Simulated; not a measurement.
# CuB5: properties of a relaxed candidate

Computed with an electronic-structure code (DFT PBE, scalar-relativistic, plane waves, PAW, unless a step's input says otherwise).

## (1) Starting point

It takes space group F-43m (No. 216, cubic). The conventional cell has a = 5.581 Å, b = 5.581 Å, c = 5.581 Å, α = 90.00°, β = 90.00°, γ = 90.00°. Around Cu (site symmetry -43m) lie 16 B at 2.32 to 2.42 Å. B (site symmetry -43m) has 12 B at 2.31 Å and 4 Cu at 2.42 Å as nearest neighbours.

As a file:

```cif
data_structure
_symmetry_space_group_name_H-M 'F-43m'
_symmetry_Int_Tables_number 216
_cell_length_a 5.5809
_cell_length_b 5.5809
_cell_length_c 5.5809
_cell_angle_alpha 90.000
_cell_angle_beta 90.000
_cell_angle_gamma 90.000
_cell_volume 173.82
loop_
_atom_site_label
_atom_site_type_symbol
_atom_site_symmetry_multiplicity
_atom_site_Wyckoff_symbol
_atom_site_fract_x
_atom_site_fract_y
_atom_site_fract_z
_atom_site_occupancy
Cu1 Cu 4 a 0.00000 0.00000 0.00000 1
B1 B 16 e 0.62107 0.12107 0.87893 1
B2 B 4 d 0.25000 0.25000 0.75000 1
```

The cell was relaxed beforehand at this level, starting from a generated guess, and another structure or a mixture of phases may lie lower. At a tolerance of 0.05 Å it has space group F-43m (No. 216); it has 7.24 Å³/atom, an uncorrected energy of +1.40 eV/atom over the elements.

## (2) Bands, states and charges

File input.yaml:

```yaml
crystal:
  lattice:
    - [0.0, 2.7904342427, 2.7904342427]
    - [2.7904342427, 0.0, 2.7904342427]
    - [2.7904342427, 2.7904342427, 0.0]
  atoms:
    - { symbol: Cu, position: [0.0, 0.0, 0.0] }
    - { symbol: B, position: [0.136780504, 0.6210731653, 0.6210731653] }
    - { symbol: B, position: [0.6210731653, 0.136780504, 0.6210731653] }
    - { symbol: B, position: [0.25, 0.25, 0.25] }
    - { symbol: B, position: [0.6210731653, 0.6210731653, 0.136780504] }
    - { symbol: B, position: [0.6210731653, 0.6210731653, 0.6210731653] }
basis:
  ecutwfc: 420
kpoints:
  mp_grid: { grid: [12, 12, 12] }
  band_path:
    path:
      - [[0.0, 0.0, 0.0], [-0.5, -0.5, 0.0], [-0.375, -0.375, 0.25]]
      - [[-0.375, 0.0, 0.375], [0.0, 0.0, 0.0], [0.0, 0.0, 0.5], [-0.5, -0.25, 0.25], [-0.5, -0.5, 0.0]]
    npoints: 14
hamiltonian:
  xc: pbe
scf:
  occupations: { method: gaussian, width: 0.1 }
  n_extra_bands: 15
output:
  forces: true
  stress: true
  eigenvalues: true
  populations: true
  dos: { projected: true, de: 0.02, nscf_kmesh: { grid: [15, 15, 15] } }
  bader: true
  write_density: true
  write_potential: true
  elf: true
  volumetric_format: npy
```

Run with:

```bash
$ dft run input.yaml --threads 1 --pin off --max-ram 2048MiB --backend cpu --events-out ev --progress --plain --runs-dir out
```

**Question.** How long does this run take on 1 thread of Arm Neoverse V2, shared host, and how much memory does it need?

About 50 s, with a peak of 0.38 GiB.
